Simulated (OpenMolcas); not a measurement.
# Cm⁴⁺ among point charges: CASSCF levels and susceptibility

Aim: the splitting of the states of Cm⁴⁺ in the field of 8 point charges, its lowest levels with spin-orbit coupling and its magnetic susceptibility.

Method: state-averaged CASSCF, spin-orbit coupling by RASSI with atomic mean-field integrals. Code: OpenMolcas 26.06.

## Step 1: Starting point

| Property | Result |
| --- | --- |
| Species | Cm⁴⁺ (curium, Z = 96, 92 electrons) |
| Basis | ANO-RCC-VDZP [8s7p5d3f1g], 84 functions |
| Scalar Hamiltonian | DKH2, point nucleus |
| Inactive shells | 1s 2s 2p 3s 3p 3d 4s 4p 4d 4f 5s 5p 5d 6s 6p |
| Active space | 6 electrons in 7 orbitals (5f) |
| Some configurations of this space | 5f6 |
| Orbitals | optimised for the highest spin of each parity, averaged over all roots |

Outer shells as boxes (Hund's rule):

5f6
```
5f [↑ ][↑ ][↑ ][↑ ][↑ ][↑ ][  ]
```

The ion sits among 8 point charges of -0.5 e arranged as a cube (Oh), 2.68 Å from the ion.

The work runs as a chain of OpenMolcas steps in one folder; each step below is one input file. Labels, J, g values, rates, χT and fits are worked out afterwards by a script from the matrices that RASSI stores. The input lists half of the charges; inversion (Group=XYZ) makes the rest.

## Step 2: One- and two-electron integrals

Input file a.inp:

```
&GATEWAY
Coord
1

Cm 0.0 0.0 0.0
Basis=ANO-RCC-VDZP
Group=XYZ
NoMove
AngMom=0.0 0.0 0.0
AMFI
XField
4 Angstrom 0
1.547299 1.547299 1.547299 -0.500000
1.547299 1.547299 -1.547299 -0.500000
1.547299 -1.547299 1.547299 -0.500000
1.547299 -1.547299 -1.547299 -0.500000
&SEWARD
```

The run is started by

```bash
$ OMP_NUM_THREADS=1 MOLCAS_MEM=2252 MOLCAS_PROJECT=a pymolcas a.inp > a.log
```

Standard output:

```text
Basis set label: CM.ANO-RCC...8S7P5D3F1G.

      Electronic valence basis set:
      ------------------
      Associated Effective Charge  96.000000 au
      Associated Actual Charge     96.000000 au
      Nuclear Model: Point charge

      Shell  nPrim  nBasis  Cartesian Spherical Contaminant
         s      26       8        X
         p      23       7        X
         d      17       5                 X
         f      13       3                 X
         g       5       1                 X
                  Relativistic Douglas-Kroll-Hess integrals:
                    - DKH order of Hamiltonian: 2
                    - DKH order of Properties : 0
                  Atomic mean-field integrals
```

## Step 3: Reference wave functions, septets of even parity, 7 roots

Input file a.inp:

```
&RASSCF
FileOrb=start.orb
Symmetry=1
Spin=7
nActEl=6 0 0
Inactive=21 22
Ras2=0 7
CIRoot=7 7 1
SDav=7
CIMx=300
Iter=120 100
PrWF=0.3
OrbListing=Nothing
MaxOrb=0
>>> COPY $Project.JobIph JOB001
```

start.orb holds the contracted functions of the basis, ordered by shell, or the orbitals of the step before.

Standard output, cut to the lines that bear on the results:

```text
[...]
      Number of active orbitals                  7
[...]
      Spin quantum number                      3.0
[...]
      Active orbitals                            0   7
[...]
      Number of CSFs                             7
      Number of root(s) required                 7
[...]
      Convergence after  9 iterations
[...]
      Natural orbitals and occupation numbers for root  1
      sym 2:   1.000000   0.000000   1.000000   1.000000   1.000000   1.000000   1.000000
      Natural orbitals and occupation numbers for root  2
      sym 2:   1.000000   1.000000   0.000000   1.000000   1.000000   1.000000   1.000000
      Natural orbitals and occupation numbers for root  3
      sym 2:   1.000000   1.000000  -0.000000   1.000000   1.000000   1.000000   1.000000
::    RASSCF root number  1 Total energy: -31191.66568351
::    RASSCF root number  2 Total energy: -31191.66496130
::    RASSCF root number  3 Total energy: -31191.66496130
::    RASSCF root number  4 Total energy: -31191.66496130
::    RASSCF root number  5 Total energy: -31191.66468798
::    RASSCF root number  6 Total energy: -31191.66468798
::    RASSCF root number  7 Total energy: -31191.66468798
```

## Step 4: CASSCF: quintets of even parity, 140 roots

Input file a.inp:

```
&RASSCF
FileOrb=start.orb
Symmetry=1
Spin=5
nActEl=6 0 0
Inactive=21 22
Ras2=0 7
CIRoot=140 140 1
SDav=140
CIMx=300
Iter=120 100
PrWF=0.3
OrbListing=Nothing
MaxOrb=0
CIOnly
>>> COPY $Project.JobIph JOB002
```

The run is started by

```bash
$ OMP_NUM_THREADS=1 MOLCAS_MEM=2252 MOLCAS_PROJECT=a pymolcas a.inp > a.log
```

Standard output, cut to the lines that bear on the results:

```text
[...]
      Number of active orbitals                  7
[...]
      Spin quantum number                      2.0
[...]
      Active orbitals                            0   7
[...]
      Number of CSFs                           140
      Number of root(s) required               140
[...]
      Natural orbitals and occupation numbers for root  1
      sym 2:   0.931957   0.784186   0.785768   0.928613   0.890782   0.800993   0.877699
      Natural orbitals and occupation numbers for root  2
      sym 2:   0.807924   0.800993   0.839982   0.949408   0.949472   0.803797   0.848424
      Natural orbitals and occupation numbers for root  3
      sym 2:   0.913080   0.924520   0.816843   0.781481   0.781344   0.913878   0.868854
::    RASSCF root number  1 Total energy: -31191.57358646
::    RASSCF root number  2 Total energy: -31191.57358646
::    RASSCF root number  3 Total energy: -31191.57338334
[...]
::    RASSCF root number 27 Total energy: -31191.55711591
::    RASSCF root number 28 Total energy: -31191.55698321
::    RASSCF root number 29 Total energy: -31191.55698321
::    RASSCF root number 30 Total energy: -31191.55698321
```

CIOnly: the orbitals of an earlier block are kept, and only the CI is solved.

## Step 5: Reference wave functions, triplets of even parity, 162 roots

Input file a.inp:

```
&RASSCF
FileOrb=start.orb
Symmetry=1
Spin=3
nActEl=6 0 0
Inactive=21 22
Ras2=0 7
CIRoot=162 162 1
SDav=588
CIMx=300
Iter=120 100
PrWF=0.3
OrbListing=Nothing
MaxOrb=0
CIOnly
>>> COPY $Project.JobIph JOB003
```

Standard output, cut to the lines that bear on the results:

```text
[...]
      Number of active orbitals                  7
[...]
      Spin quantum number                      1.0
[...]
      Active orbitals                            0   7
[...]
      Number of CSFs                           588
      Number of root(s) required               162
[...]
      Natural orbitals and occupation numbers for root  1
      sym 2:   0.871824   0.827616   0.873515   0.856949   0.846587   0.869948   0.853561
      Natural orbitals and occupation numbers for root  2
      sym 2:   0.871779   0.827612   0.873512   0.853658   0.856772   0.870025   0.846642
      Natural orbitals and occupation numbers for root  3
      sym 2:   0.871965   0.827647   0.873478   0.846077   0.854002   0.869951   0.856879
::    RASSCF root number  1 Total energy: -31191.49697584
::    RASSCF root number  2 Total energy: -31191.49697584
::    RASSCF root number  3 Total energy: -31191.49697584
[...]
::    RASSCF root number 27 Total energy: -31191.49150065
::    RASSCF root number 28 Total energy: -31191.49150065
::    RASSCF root number 29 Total energy: -31191.49150065
::    RASSCF root number 30 Total energy: -31191.49146840
```

CIOnly: the orbitals of an earlier block are kept, and only the CI is solved.

## Step 6: Reference wave functions, singlets of even parity, 162 roots

Input file a.inp:

```
&RASSCF
FileOrb=start.orb
Symmetry=1
Spin=1
nActEl=6 0 0
Inactive=21 22
Ras2=0 7
CIRoot=162 162 1
SDav=490
CIMx=300
Iter=120 100
PrWF=0.3
OrbListing=Nothing
MaxOrb=0
CIOnly
>>> COPY $Project.JobIph JOB004
```

Standard output, cut to the lines that bear on the results:

```text
[...]
      Number of active orbitals                  7
[...]
      Spin quantum number                      0.0
[...]
      Active orbitals                            0   7
[...]
      Number of CSFs                           490
      Number of root(s) required               162
[...]
      Natural orbitals and occupation numbers for root  1
      sym 2:   0.870036   0.832506   0.870036   0.852462   0.852462   0.870036   0.852462
      Natural orbitals and occupation numbers for root  2
      sym 2:   0.977148   0.433122   0.977148   0.878478   0.878478   0.977148   0.878478
      Natural orbitals and occupation numbers for root  3
      sym 2:   0.966941   0.994022   1.036211   0.719454   1.003592   0.959722   0.320059
::    RASSCF root number  1 Total energy: -31191.46287887
::    RASSCF root number  2 Total energy: -31191.46227051
::    RASSCF root number  3 Total energy: -31191.46226620
[...]
::    RASSCF root number 27 Total energy: -31191.45621823
::    RASSCF root number 28 Total energy: -31191.45621823
::    RASSCF root number 29 Total energy: -31191.45621823
::    RASSCF root number 30 Total energy: -31191.45620672
```

CIOnly: the orbitals of an earlier block are kept, and only the CI is solved.

## Step 7: State interaction with spin-orbit coupling

Input file a.inp:

```
&RASSI
NrOfJobIphs=3 7 91 72
1 2 3 4 5 6 7
1 2 3 4 5 6 7 8 9 10 11 12 13 14 15 16 17 18 19 20 21 22 23 24 25 26 27
28 29 30 31 32 33 34 35 36 37 38 39 40 41 42 43 44 45 46 47 48 49 50 51
52 53 54 55 56 57 58 59 60 61 62 63 64 65 66 67 68 69 70 71 72 73 74 75
76 77 78 79 80 81 82 83 84 85 86 87 88 89 90 91
1 2 3 4 5 6 7 8 9 10 11 12 13 14 15 16 17 18 19 20 21 22 23 24 25 26 27
28 29 30 31 32 33 34 35 36 37 38 39 40 41 42 43 44 45 46 47 48 49 50 51
52 53 54 55 56 57 58 59 60 61 62 63 64 65 66 67 68 69 70 71 72
IphNames
JOB001
JOB002
JOB003
EJob
SpinOrbit
DIPRint=1.0
SOCoupling=1000.0
Subsets=2
Property=9
'ANGMOM' 1 'ANGMOM' 2 'ANGMOM' 3 'MLTPL  1' 1 'MLTPL  1' 2 'MLTPL  1' 3
'AMFI' 1 'AMFI' 2 'AMFI' 3
SOProperty=3
'ANGMOM' 1 'ANGMOM' 2 'ANGMOM' 3
```

The run is started by

```bash
$ OMP_NUM_THREADS=1 MOLCAS_MEM=2252 MOLCAS_PROJECT=a pymolcas a.inp > a.log
```

Standard output, cut to the lines that bear on the results:

```text
SPIN-FREE ENERGIES:
  (Shifted by EMIN (a.u.) =     -31191.6656835134)
 SF State       Relative EMIN(au)   Rel lowest level(eV)    D:o, cm**(-1)      L_eff
     1             0.0000000000        0.0000000000              0.0000         3.0
     2             0.0007222133        0.0196524260            158.5075         3.0
     3             0.0007222133        0.0196524260            158.5075         3.0
     4             0.0007222133        0.0196524260            158.5075         3.0
     5             0.0009955304        0.0270897634            218.4937         3.0
     6             0.0009955304        0.0270897634            218.4937         3.0
     7             0.0009955304        0.0270897634            218.4937         3.0
     8             0.0920970549        2.5060885341          20212.9672         2.0
     9             0.0920970549        2.5060885341          20212.9672         2.0
    10             0.0923001707        2.5116155946          20257.5459         2.0
[...]
Eigenvalues of complex Hamiltonian:
   -----------------------------------
  (Shifted by EMIN (a.u.) =     -31191.6656835134)
 SO State       Relative EMIN(au)   Rel lowest level(eV)    D:o, cm**(-1)     J-value
     1            -0.0756624448        0.0000000000              0.0000         0.0
     2            -0.0629515640        0.3458806867           2789.7159         0.8
     3            -0.0629515640        0.3458806866           2789.7159         0.8
     4            -0.0629515640        0.3458806862           2789.7159         0.6
     5            -0.0468029284        0.7853074475           6333.9317         1.4
     6            -0.0468029284        0.7853074476           6333.9317         1.5
     7            -0.0468029284        0.7853074478           6333.9317         1.8
     8            -0.0464936849        0.7937223907           6401.8028         1.3
     9            -0.0464936849        0.7937223912           6401.8028         1.8
    10            -0.0325995218        1.1718018297           9451.2191         2.4
    11            -0.0325995218        1.1718018301           9451.2191         2.4
[...]
```

Time for these steps: 1.9 min (1 thread, shared host).

States without spin-orbit coupling:

```csv
state,degeneracy,E (cm-1),free-ion L (%)
7A2,1,0,F (100)
7T2,3,159,F (100)
7T1,3,218,F (100)
5E,2,20213,D (100)
5T2,3,20258,D (100)
5A1,1,22564,L (100)
5T1,3,22565,L (100)
5E,2,22566,L (100)
5T2,3,22689,L (100)
5T1,3,22707,L (100)
5E,2,22746,L (100)
5T2,3,22753,L (100)
5T2,3,23783,G (100)
5E,2,23828,G (100)
5T1,3,23857,G (100)
5A1,1,23899,G (100)
5T1,3,27044,H (100)
5E,2,27057,H (100)
5T2,3,27165,H (100)
5T1,3,27179,H (100)
5A1,1,30733,I (100)
5A2,1,30735,I (99)
5T1,3,30739,I (100)
5T2,3,30740,I (100)
```

With spin-orbit coupling:

```
E (cm-1)  Degeneracy  Label  2S+1     J  abs mJ (%)
     0.0           1     A1     7  0.00     0 (100)
    2790           3     T1     7  1.00      1 (67)
    6334           3     T2     7  2.00      1 (67)
    6402           2      E     7  2.00      2 (50)
    9451           3     T2     7  3.00      1 (42)
    9488           3     T1     7  3.00      3 (42)
    9521           1     A2     7  3.00     2 (100)
   11992           1     A1     7  4.00      0 (58)
   12030           3     T2     7  4.00      3 (58)
   12035           3     T1     7  4.00      1 (58)
   12065           2      E     7  4.00      2 (50)
   14187           3     T2     7  5.00      2 (33)
   14189           3     T1     7  5.00      5 (35)
   14244           2      E     7  5.00      2 (50)
   14248           3     T1     7  5.00      3 (55)
   15740           3     T2     7  6.00      5 (42)
   15740           1     A1     7  6.00      4 (87)
   15741           3     T1     7  6.00      4 (33)
   15767           1     A2     7  6.00      2 (69)
   15771           3     T2     7  6.00      1 (53)
   15777           2      E     7  6.00      0 (44)
   18788           1     A1     7  0.00     0 (100)
   22720           3     T1     5  1.00      1 (67)
   28915           2      E     5  2.01      0 (50)
```

The table of states holds 24 of 70 computed; the rest, higher up, is left out.

Powder χT (cm³ K/mol): 0.00 at 2 K, 0.00 at 5 K, 0.01 at 10 K, 0.01 at 20 K, 0.03 at 50 K, 0.06 at 100 K, 0.08 at 150 K, 0.11 at 200 K, 0.14 at 250 K, 0.17 at 300 K.

## Step 8: Summary of results

```
                                            quantity                            value
                                              method                           CASSCF
                              spin-free ground state  7A2, 1-fold in its orbital part
first state of the same spin within the active space                  7T2 at 159 cm⁻¹
                                        lowest level                        1-fold A1
                                          next level                      2789.7 cm⁻¹
                                         χT at 300 K                   0.17 cm³ K/mol
                           effective moment at 300 K                          1.16 μB
```

The spin-free ground state (7A2) comes to 100 % from free-ion F terms and keeps the highest spin of the shell. The quintets, triplets, singlets rest on orbitals optimised for another spin in at least one step, which raises them against the optimised states. Not all states of the active space went into the spin-orbit step. High states of lower spin are left out of the spin-orbit mixing, so the order of close 5f levels may be wrong. This is an electrostatic model: the charges have no orbitals.

The OpenMolcas run behind this took 1.9 min of wall time on one thread (processor not recorded).
